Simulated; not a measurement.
**MnPt3: magnetic order and moments**

This session on MnPt3 sets out to find which magnetic order is lowest.

Program: an electronic-structure code. Level of theory: DFT PBEsol, scalar-relativistic, plane waves, PAW for the base; runs at other levels say so in their headings and inputs. These are calculated values, not measurements.

1 further run of the same task is left out (set aside as unsound or not needed). Runs told in other sessions of the task aren't counted.

## 1. The structure to begin with

The structure is cubic, space group Pm-3m (No. 221). Conventional cell: a = 3.897 Å, b = 3.897 Å, c = 3.897 Å, α = 90.00°, β = 90.00°, γ = 90.00°. Around Mn (site symmetry m-3m) lie 12 Pt at 2.76 Å. Pt (site symmetry 4/mmm) is surrounded by 4 Mn at 2.76 Å and 8 Pt at 2.76 Å.

As a file:

```
Mn Pt
1.0
     3.89700    0.00000    0.00000
     0.00000    3.89700    0.00000
     0.00000    0.00000    3.89700
Mn Pt
1 3
Direct
  0.00000 0.00000 0.00000
  0.00000 0.50000 0.50000
  0.50000 0.00000 0.50000
  0.50000 0.50000 0.00000
```

The structure comes from the Crystallography Open Database; it is used as listed.

## 2. The base input

input.yaml

```yaml
crystal:
  lattice:
    - [3.897, 0.0, 0.0]
    - [0.0, 3.897, 0.0]
    - [0.0, 0.0, 3.897]
  atoms:
    - { symbol: Mn, position: [0.0, 0.0, 0.0], spin: 4.1 }
    - { symbol: Pt, position: [0.0, 0.5, 0.5], spin: 0.13 }
    - { symbol: Pt, position: [0.5, 0.0, 0.5], spin: 0.13 }
    - { symbol: Pt, position: [0.5, 0.5, 0.0], spin: 0.13 }
basis:
  ecutwfc: 420
kpoints:
  mp_grid: { grid: [12, 12, 12] }
hamiltonian:
  xc: pbesol
scf:
  occupations: { method: gaussian, width: 0.1 }
output:
  forces: true
  stress: true
  eigenvalues: true
  populations: true
magnetization:
  spin_polarized: true
```


## 3. Start: no spin polarisation, with r2SCAN

input.yaml

```yaml
crystal:
  lattice:
    - [3.897, 0.0, 0.0]
    - [0.0, 3.897, 0.0]
    - [0.0, 0.0, 3.897]
  atoms:
    - { symbol: Mn, position: [0.0, 0.0, 0.0] }
    - { symbol: Pt, position: [0.0, 0.5, 0.5] }
    - { symbol: Pt, position: [0.5, 0.0, 0.5] }
    - { symbol: Pt, position: [0.5, 0.5, 0.0] }
basis:
  ecutwfc: 500
kpoints:
  mp_grid: { grid: [12, 12, 12] }
hamiltonian:
  xc: r2scan
scf:
  occupations: { method: gaussian, width: 0.1 }
  lower_state_search: "off"
output:
  forces: true
  stress: true
  eigenvalues: true
```

Started as:

```sh
dft run input.yaml --threads 1 --pin off --max-ram 2560MiB --backend cpu --events-out ev --progress --plain --runs-dir out
```

Output, cut to the lines that bear on the results:

```text
Warning: RAYON_NUM_THREADS=1 ignored (pool sized by the plan → 1); use --threads N
[...]
Pseudopotentials: kind: paw
Pseudopotential: Mn, paw, valence charge 15, recommended cutoff 500 eV (meta_gga), Mn.paw
Pseudopotential: Pt, paw, valence charge 18, recommended cutoff 500 eV (meta_gga), Pt.paw
Functional definition: r2SCAN
[...]
Crystal: 4 atoms, lattice volume = 59.182 Å³
Basis set: ecut = 500 eV, 1503 PW (Γ), exchange–correlation on 120×120×120 points (64 copies of the dense FFT grid, shifted against one another)
Bands: 42, of which v1, the nominal top of the filled ones, is band 35 counted from 1 (34 counted from 0)
Symmetry: 48 space group operations
Space group: Pm-3m (ITA 221), of the structure as read, at distance tolerance 3.9e-5 Å
k-points: 84 of 1728
[...]
SCF iter   1: F=-41512.062639 eV  HF=-41513.674888 eV  |F-HF|=1.61e0  |Δ(HF+E_count)|=         —  Δρ=4.65e-2  dr2=1.78e0  dr2_τ=6.79e-2  ethr=1.77e-3  ⟨swp⟩=5.6  Hψ=12643  notcnv=0
[...]
SCF iter  10: F=-41513.683774 eV  HF=-41513.683774 eV  |F-HF|=5.15e-8  |Δ(HF+E_count)|=   1.02e-7  Δρ=1.13e-5  dr2=8.53e-8  dr2_τ=1.64e-9  ethr=1.45e-10  ⟨swp⟩=7.9  Hψ=15349  notcnv=0
[...]
SCF converged after 10 iterations
Free energy (F): -41513.683774 eV
[...]
E sigma→0 (E₀):  -41513.662238 eV
Entropy (-TS):   -0.043072 eV (-10.768 meV/atom)
Fermi energy:    21.370711 eV
[...]
--- Forces (eV/Å), atoms counted from 1 ---
  atom   1  Mn    -0.00000000     0.00000000     0.00000000
  atom   2  Pt     0.00000000    -0.00000000    -0.00000000
  atom   3  Pt     0.00000000    -0.00000000     0.00000000
  atom   4  Pt     0.00000000    -0.00000000     0.00000000
[...]
--- Stress (GPa, compression-positive) ---
      -10.865403      -0.000000       0.000000
       -0.000000     -10.865403       0.000000
        0.000000       0.000000     -10.865403
  P = ⅓ Tr σ = -10.8654 GPa (-108.654 kbar)
--- Band table (eV; the first three rows and the last of 84) ---
[...]
```

It took 30 s on 1 thread of Arm Neoverse V1, shared host; peak memory 0.56 GiB.

This run gives -10378.4156 eV/atom at zero smearing, pressure -10.87 GPa and no gap on the mesh.

## 4. Magnetic start with r2SCAN: ferromagnetic

Edit input.yaml of step 3 so:

```diff
@@ -6,3 +6,3 @@
   atoms:
-    - { symbol: Mn, position: [0.0, 0.0, 0.0] }
+    - { symbol: Mn, position: [0.0, 0.0, 0.0], spin: 4.0 }
     - { symbol: Pt, position: [0.0, 0.5, 0.5] }
@@ -23 +23,4 @@
   eigenvalues: true
+  populations: true
+magnetization:
+  spin_polarized: true
```

Started as:

```sh
dft run input.yaml --threads 1 --pin off --max-ram 2560MiB --backend cpu --events-out ev --progress --plain --runs-dir out
```

Output:

```text
Warning: RAYON_NUM_THREADS=1 ignored (pool sized by the plan → 1); use --threads N
Engine: dft, aarch64-unknown-linux-gnu
Pseudopotentials: kind: paw
Pseudopotential: Mn, paw, valence charge 15, recommended cutoff 500 eV (meta_gga), Mn.paw
Pseudopotential: Pt, paw, valence charge 18, recommended cutoff 500 eV (meta_gga), Pt.paw
Functional definition: r2SCAN
  parameter k0 = 0.174
  parameter k1 = 0.065
  parameter a1 = 4.9479
  exchange = r2scan_x(k0 = k0, k1 = k1, a1 = a1)
  correlation = r2scan_c
Crystal: 4 atoms, lattice volume = 59.182 Å³
Basis set: ecut = 500 eV, 1503 PW (Γ), exchange–correlation on 120×120×120 points (64 copies of the dense FFT grid, shifted against one another)
Bands: 44, of which v1, the nominal top of the filled ones, is band 35 counted from 1 (34 counted from 0)
Symmetry: 48 space group operations
Space group: Pm-3m (ITA 221), of the structure as read, at distance tolerance 3.9e-5 Å
Magnetic group: BNS 221.92 (UNI 1594), of the structure as read, at distance tolerance 3.9e-5 Å
k-points: 84 of 1728
Non-local potential: Mn, projectors of the file, l = 0: 3, l = 1: 2, l = 2: 3, l = 3: 1
Non-local potential: Pt, projectors of the file, l = 0: 3, l = 1: 2, l = 2: 2, l = 3: 1
PAW form: soft (Blöchl's): semilocal exchange-correlation on the pseudo side does not see the compensation charge
PAW frozen core: Mn, regenerated for the run's functional (the file was generated under x = pbe(κ = 0.804, μ = 0.2195149727645171), c = pbe(β = 0.06672455060314922))
PAW frozen core: Pt, regenerated for the run's functional (the file was generated under x = pbe(κ = 0.804, μ = 0.2195149727645171), c = pbe(β = 0.06672455060314922))
PAW one-centre angular grid: Mn, 590 points (default); XC on 160 Gauss nodes
PAW one-centre angular grid: Pt, 590 points (default); XC on 160 Gauss nodes
Initial density: superposition of atomic densities (chi_scale 0.1, normalization cell, long waves kept (reshape's long-wave potential 0.00 eV rms))
Starting moments: Σ|m| = 4 μB on 1 of 4 sites
Initial wavefunctions: pseudopotential atomic-orbital guess
Functional: x = r2scan, c = r2scan; τ floored in thin density (d = 2e-4 eV/Å³)
SCF iter   1: F=-41392.395184 eV  HF=-41526.028870 eV  |F-HF|=1.34e2  |Δ(HF+E_count)|=         —  Δρ=3.09e-1 (↑1.14e-1 ↓3.09e-1)  dr2=1.45e2  dr2_τ=9.17e-1  dr2_m=6.29e0  M=2.024 μB ∫|m|=2.125 μB  β_m=0.30  ethr=3.10e-3  ⟨swp⟩=5.8  Hψ=24790  notcnv=0  defer=42
preconditioner: auto → Kerker (q_TF=auto, 2.799 Å⁻¹)  [metal: Δε(μ)=0.010 eV  Ē_g=8.855 eV  σ=0.100 eV  W_gap=0.06  n_scr=26 (ndim 8)  ℏωp=29.4 eV  f_vac=0.000  D(μ)=4.18/eV (n_scr^D=32)]
spin=Collinear: Kerker preconditioning applied to the charge; magnetization (m = ρ↑ − ρ↓) channel mixes plain (no charge-response kernel on spin).
SCF iter   2: F=-41500.739915 eV  HF=-41517.819964 eV  |F-HF|=1.71e1  |Δ(HF+E_count)|=    8.21e0  Δρ=1.31e-1 (↑1.31e-1 ↓6.74e-2)  dr2=1.87e1  dr2_τ=7.73e-1  dr2_m=6.17e-1  M=3.352 μB ∫|m|=3.594 μB  β_m=0.30  ethr=3.10e-3  ⟨swp⟩=4.0  Hψ=18065  notcnv=0  defer=481  κ⁻¹=1.0e0(r=1)
SCF iter   3: F=-41515.737336 eV  HF=-41516.336745 eV  |F-HF|=5.99e-1  |Δ(HF+E_count)|=    1.48e0  Δρ=4.06e-2 (↑1.98e-2 ↓4.06e-2)  dr2=1.28e0  dr2_τ=7.44e-2  dr2_m=1.52e-1  M=4.186 μB ∫|m|=4.387 μB  β_m=0.30  ethr=3.10e-3  ⟨swp⟩=3.0  Hψ=15485  notcnv=0  defer=507  κ⁻¹=1.4e-3(r=2)
SCF iter   4: F=-41515.988834 eV  HF=-41516.341933 eV  |F-HF|=3.53e-1  |Δ(HF+E_count)|=   5.19e-3  Δρ=3.36e-2 (↑3.36e-2 ↓1.55e-2)  dr2=4.41e-1  dr2_τ=9.58e-3  dr2_m=2.80e-1  M=4.270 μB ∫|m|=4.518 μB  β_m=0.30  ethr=1.86e-3  ⟨swp⟩=2.6  Hψ=14978  notcnv=0  defer=503  κ⁻¹=1.1e-4(r=3)
SCF iter   5: F=-41516.398228 eV  HF=-41516.348143 eV  |F-HF|=5.01e-2  |Δ(HF+E_count)|=   6.21e-3  Δρ=1.77e-2 (↑1.57e-2 ↓1.77e-2)  dr2=3.25e-2  dr2_τ=4.70e-3  dr2_m=1.40e-1  M=4.281 μB ∫|m|=4.558 μB  β_m=1.20  ethr=6.39e-4  ⟨swp⟩=2.3  Hψ=9803  notcnv=0  defer=510
Mixer restart at iter 5: flushing history
spin-set hold released at iteration 5 (the charge has settled, or the pull on large starting moments outlasts its swing): the magnetisation degrees of freedom join the quasi-Newton model from the next iteration; the mixer history was flushed
SCF iter   6: F=-41516.412170 eV  HF=-41516.349105 eV  |F-HF|=6.31e-2  |Δ(HF+E_count)|=   9.62e-4  Δρ=5.04e-3 (↑5.04e-3 ↓4.18e-3)  dr2=2.32e-2  dr2_τ=7.00e-4  dr2_m=3.52e-3  M=4.369 μB ∫|m|=4.725 μB  β_m=1.20  ethr=4.70e-5  ⟨swp⟩=2.1  Hψ=14055  notcnv=0  defer=500  κ⁻¹=1.0e0(r=1)
SCF iter   7: F=-41516.417603 eV  HF=-41516.389665 eV  |F-HF|=2.79e-2  |Δ(HF+E_count)|=   4.06e-2  Δρ=3.68e-3 (↑2.83e-3 ↓3.68e-3)  dr2=1.47e-2  dr2_τ=3.45e-4  dr2_m=1.07e-3  M=4.429 μB ∫|m|=4.799 μB  β_m=1.20  ethr=3.37e-5  ⟨swp⟩=2.1  Hψ=8283  notcnv=0  defer=499  κ⁻¹=1.1e-2(r=2)
SCF iter   8: F=-41516.423164 eV  HF=-41516.419598 eV  |F-HF|=3.57e-3  |Δ(HF+E_count)|=   2.99e-2  Δρ=1.28e-3 (↑1.28e-3 ↓9.37e-4)  dr2=2.51e-3  dr2_τ=5.33e-5  dr2_m=2.27e-4  M=4.573 μB ∫|m|=4.974 μB  β_m=1.20  ethr=2.12e-5  ⟨swp⟩=2.0  Hψ=13515  notcnv=0  defer=499  κ⁻¹=2.2e-3(r=3)
SCF iter   9: F=-41516.423848 eV  HF=-41516.422763 eV  |F-HF|=1.09e-3  |Δ(HF+E_count)|=   3.16e-3  Δρ=8.66e-4 (↑8.66e-4 ↓6.14e-4)  dr2=1.34e-3  dr2_τ=2.50e-5  dr2_m=8.21e-5  M=4.567 μB ∫|m|=4.965 μB  β_m=1.20  ethr=3.63e-6  ⟨swp⟩=1.0  Hψ=8021  notcnv=0  defer=499  κ⁻¹=1.4e-3(r=4)
SCF iter  10: F=-41516.424379 eV  HF=-41516.423839 eV  |F-HF|=5.41e-4  |Δ(HF+E_count)|=   1.08e-3  Δρ=3.44e-4 (↑3.44e-4 ↓3.38e-4)  dr2=1.64e-4  dr2_τ=2.77e-6  dr2_m=2.47e-6  M=4.558 μB ∫|m|=4.954 μB  β_m=1.20  ethr=1.95e-6  ⟨swp⟩=2.0  Hψ=13399  notcnv=0  defer=499  κ⁻¹=1.2e-4(r=5)
SCF iter  11: F=-41516.424407 eV  HF=-41516.424065 eV  |F-HF|=3.43e-4  |Δ(HF+E_count)|=   2.26e-4  Δρ=2.53e-4 (↑2.53e-4 ↓2.25e-4)  dr2=7.92e-5  dr2_τ=2.09e-6  dr2_m=4.02e-6  M=4.550 μB ∫|m|=4.944 μB  β_m=1.20  ethr=2.37e-7  ⟨swp⟩=2.3  Hψ=13410  notcnv=0  defer=499  κ⁻¹=5.1e-5(r=6)
SCF iter  12: F=-41516.424441 eV  HF=-41516.424317 eV  |F-HF|=1.24e-4  |Δ(HF+E_count)|=   2.53e-4  Δρ=1.71e-4 (↑1.71e-4 ↓1.26e-4)  dr2=2.83e-5  dr2_τ=9.73e-7  dr2_m=3.49e-6  M=4.549 μB ∫|m|=4.943 μB  β_m=1.20  ethr=1.15e-7  ⟨swp⟩=2.1  Hψ=11107  notcnv=0  defer=499  κ⁻¹=4.2e-5(r=7)
SCF iter  13: F=-41516.424455 eV  HF=-41516.424441 eV  |F-HF|=1.43e-5  |Δ(HF+E_count)|=   1.24e-4  Δρ=7.81e-5 (↑7.81e-5 ↓7.48e-5)  dr2=7.81e-6  dr2_τ=1.28e-7  dr2_m=3.25e-7  M=4.553 μB ∫|m|=4.947 μB  β_m=1.20  ethr=4.10e-8  ⟨swp⟩=2.0  Hψ=12688  notcnv=0  defer=499  κ⁻¹=2.7e-6(r=8)
SCF iter  14: F=-41516.424457 eV  HF=-41516.424449 eV  |F-HF|=8.13e-6  |Δ(HF+E_count)|=   8.06e-6  Δρ=4.95e-5 (↑4.82e-5 ↓4.95e-5)  dr2=2.82e-6  dr2_τ=7.02e-8  dr2_m=1.95e-7  M=4.553 μB ∫|m|=4.947 μB  β_m=1.20  ethr=1.13e-8  ⟨swp⟩=2.5  Hψ=11324  notcnv=0  defer=499  κ⁻¹=2.8e-5(r=8)
SCF iter  15: F=-41516.424458 eV  HF=-41516.424457 eV  |F-HF|=5.85e-7  |Δ(HF+E_count)|=   8.59e-6  Δρ=1.74e-5 (↑1.74e-5 ↓1.49e-5)  dr2=2.30e-7  dr2_τ=7.88e-9  dr2_m=3.87e-9  M=4.552 μB ∫|m|=4.945 μB  β_m=1.20  ethr=4.08e-9  ⟨swp⟩=2.0  Hψ=12673  notcnv=0  defer=499  κ⁻¹=6.5e-6(r=8)
SCF iter  16: F=-41516.424458 eV  HF=-41516.424458 eV  |F-HF|=2.07e-7  |Δ(HF+E_count)|=   4.37e-7  Δρ=1.11e-5 (↑9.64e-6 ↓1.11e-5)  dr2=1.03e-7  dr2_τ=3.76e-9  dr2_m=1.27e-9  M=4.552 μB ∫|m|=4.945 μB  β_m=1.20  ethr=1.45e-10  ⟨swp⟩=9.9  Hψ=33450  notcnv=0  κ⁻¹=1.5e-5(r=8)
SCF iter  17: F=-41516.424458 eV  HF=-41516.424458 eV  |F-HF|=5.78e-8  |Δ(HF+E_count)|=   2.07e-7  Δρ=4.73e-6 (↑4.73e-6 ↓4.19e-6)  dr2=2.28e-8  dr2_τ=2.97e-10  dr2_m=1.85e-9  M=4.552 μB ∫|m|=4.945 μB  ethr=1.45e-10  ⟨swp⟩=5.0  Hψ=28329  notcnv=0
SCF 1 converged in 17 iterations: F = -41516.424458 eV  dr2 = 2.28e-8
this state was not tested for a lower state beside it, because the mixer in use, unlike msr1, does not test its closes by its own steps (another_mixer; see scf.mixing.algorithm and scf.lower_state_search)
SCF converged after 17 iterations
Magnetization: 4.5518 μB (36.7759 up, 32.2241 down)
Absolute magnetization: 4.9489 μB (∫|ρ↑−ρ↓|, with the PAW one-centre terms)
Spin contamination: 0.2745 ħ² per cell (⟨S²⟩ above its minimum at these occupations)
Per-site moments (μB) at R_I (Å): [(4.038891597225213, 1.1366829895921402), (0.19401105561580548, 1.1366829895921402), (0.19401105561580448, 1.1366829895921402), (0.1940110556158052, 1.1366829895921402)]
Free energy (F): -41516.424458 eV
Harris-Foulkes:  -41516.424458 eV  (|F-HF|=5.78e-8)
Internal energy: -41516.409282 eV  (E = F + TS)
E sigma→0 (E₀):  -41516.416870 eV
Entropy (-TS):   -0.015176 eV (-3.794 meV/atom)
Fermi energy:    21.323214 eV
--- Per-component energies (eV) ---
  E_band       = -699.720386
  E_kinetic    = 2216.665606
  E_local      = -6265.674986  (includes V_loc(G=0)·N_el)
  E_nonlocal   = 854.930757
  E_hartree    = 2404.707158
  E_xc         = -860.868228
  E_vxc        = -1175.748967  (∫ρ·V_xc dr)
  E_paw        = -29754.860728  (= ΣΔE_a)
  E_vpaw       = -1215.516853  (= ΣTr[D̂ρ^β])
  E_aug_tail   = 0.000481  (compensation charges beyond the density's cutoff)
  E_vtau       = 76.208964  (kinetic-family band-sum trace: ∫τ·v_τ [+ j·A + Jᵃ·Aᵃ] dr)
  E_ewald      = -10110.331814
  E_core_change = -0.977526  (= ΣΔE_core)
  E_smearing   = -0.015176  (= −TS)
  E_closure    = 0.000000  (closes the sum)
  Σ components = -41516.424458   (vs F -41516.424458, Δ=0.00e0)
--- Forces (eV/Å), atoms counted from 1 ---
  atom   1  Mn    -0.00000000     0.00000000     0.00000000
  atom   2  Pt     0.00000000     0.00000000     0.00000000
  atom   3  Pt     0.00000000    -0.00000000     0.00000000
  atom   4  Pt     0.00000000    -0.00000000     0.00000000
  max |Σ_I F_I| component: 7.81e-29 eV/Å
--- Stress (GPa, compression-positive) ---
        2.124974       0.000000       0.000000
        0.000000       2.124974       0.000000
        0.000000       0.000000       2.124974
  P = ⅓ Tr σ = 2.1250 GPa (21.250 kbar)
--- Band table (eV; the first three rows and the last of 168) ---
  k-point 0 ↑: bands = ["-79.2539", "-79.2124", "-79.2124", "-63.4378", "-33.0829", "-33.0829", "-33.0829", "-32.8195", "-32.8195", "-32.8195", "-32.7146", "-32.7146", "-32.7146", "-30.9071", "-30.9071", "-30.9071", "11.2838", "14.1037", "14.6260", "14.6260", "14.8438", "14.8438", "14.8438", "17.6480", "17.6480", "17.6480", "19.3004", "19.3004", "20.6680", "20.6680", "20.7377", "20.7377", "20.7377", "21.3418", "21.8640", "21.8640", "21.8640", "23.2582", "23.2582", "23.2582", "30.1139", "30.1139", "31.9357", "32.9427"]
  k-point 1 ↑: bands = ["-79.2532", "-79.2130", "-79.2124", "-63.4378", "-33.0793", "-33.0793", "-33.0768", "-32.8205", "-32.8205", "-32.8197", "-32.7210", "-32.7171", "-32.7171", "-30.9078", "-30.9074", "-30.9074", "11.3784", "14.1648", "14.6573", "14.6991", "14.8789", "14.8995", "14.8995", "17.5950", "17.6879", "17.6879", "19.2513", "19.3167", "20.5040", "20.5040", "20.5748", "20.6399", "20.7352", "21.2591", "21.4847", "21.4847", "21.8642", "22.7910", "23.8242", "23.8242", "30.0638", "30.3130", "32.0664", "32.9965"]
  k-point 2 ↑: bands = ["-79.2514", "-79.2148", "-79.2124", "-63.4378", "-33.0691", "-33.0691", "-33.0591", "-32.8237", "-32.8237", "-32.8204", "-32.7394", "-32.7238", "-32.7238", "-30.9097", "-30.9082", "-30.9082", "11.6572", "14.3390", "14.7433", "14.9113", "14.9819", "15.0658", "15.0658", "17.4433", "17.8073", "17.8073", "19.1102", "19.3633", "19.8641", "19.8641", "20.3080", "20.5446", "20.7286", "20.9790", "20.9790", "21.0334", "21.7133", "21.8649", "24.8504", "24.8504", "29.9241", "30.2358", "32.8862", "32.8862"]
  k-point 83 ↓: bands = ["-79.0552", "-79.0552", "-79.0552", "-57.7554", "-33.0110", "-32.7985", "-32.7985", "-32.7985", "-32.5385", "-32.5385", "-32.4749", "-32.4749", "-32.4749", "-25.2595", "-25.2595", "-25.2595", "14.4348", "14.4348", "14.4348", "14.5228", "17.4591", "17.4591", "17.4591", "18.4331", "18.4331", "18.4331", "19.2718", "19.2718", "20.9738", "20.9738", "20.9738", "21.0437", "21.7114", "21.7114", "21.7114", "23.9366", "23.9366", "23.9366", "24.5451", "24.5451", "27.8633", "27.8633", "27.8633", "30.5748"]
--- Löwdin populations: 4 sites ---
  site symbol       q [e]    m [muB]
     0     Mn     14.3470     4.1214
     1     Pt     18.0030     0.1813
     2     Pt     18.0030     0.1813
     3     Pt     18.0030     0.1813
  spilling = 0.009332 (of n_electrons = 69.000000)
```

Run time: 1.8 min. Hardware: 1 thread of Arm Neoverse V1, shared host; peak memory 0.72 GiB.

Result: -10379.1042 eV/atom at zero smearing, pressure 2.12 GPa and no gap on the mesh. Site moments in spheres: Mn +4.04, Pt +0.19 (×3) μB; cell moment 4.55 μB. The log warns that the state wasn't tested for a lower one.

## 5. Which state is lowest with r2SCAN

All runs keep the base geometry. Energies are extrapolated to zero smearing. Site moments are spin moments in atom-centred spheres that scale with the neighbour distance.

```
        start                    ends  energy above the lowest (meV/atom)        site moments (μB)  gap on the mesh (eV)  pressure (GPa)  CPU time
ferromagnetic           ferromagnetic                                0.00  Mn +4.04, Pt +0.19 (×3)                 metal             2.1   1.8 min
      no spin  non-magnetic (imposed)                                 689                     none                 metal           -10.9      30 s
```

## 6. Outcome

| quantity | value |
| --- | --- |
| lowest state with r2SCAN | ferromagnetic; moments Mn +4.04, Pt +0.19 (×3) μB; metal |

What this shows: The lowest state with r2SCAN is ferromagnetic, with site moments Mn +4.04, Pt +0.19 (×3) μB; the best non-magnetic state lies 689 meV/atom higher. The states are those that the runs reached from these starts; a lower one can exist. Other magnetic orders or occupations could lie lower; they were not searched in full. Spin-orbit coupling is left out for Pt. Some metallic runs here have no spin polarisation while others do; where cell and settings agree, the difference is what magnetism gains.
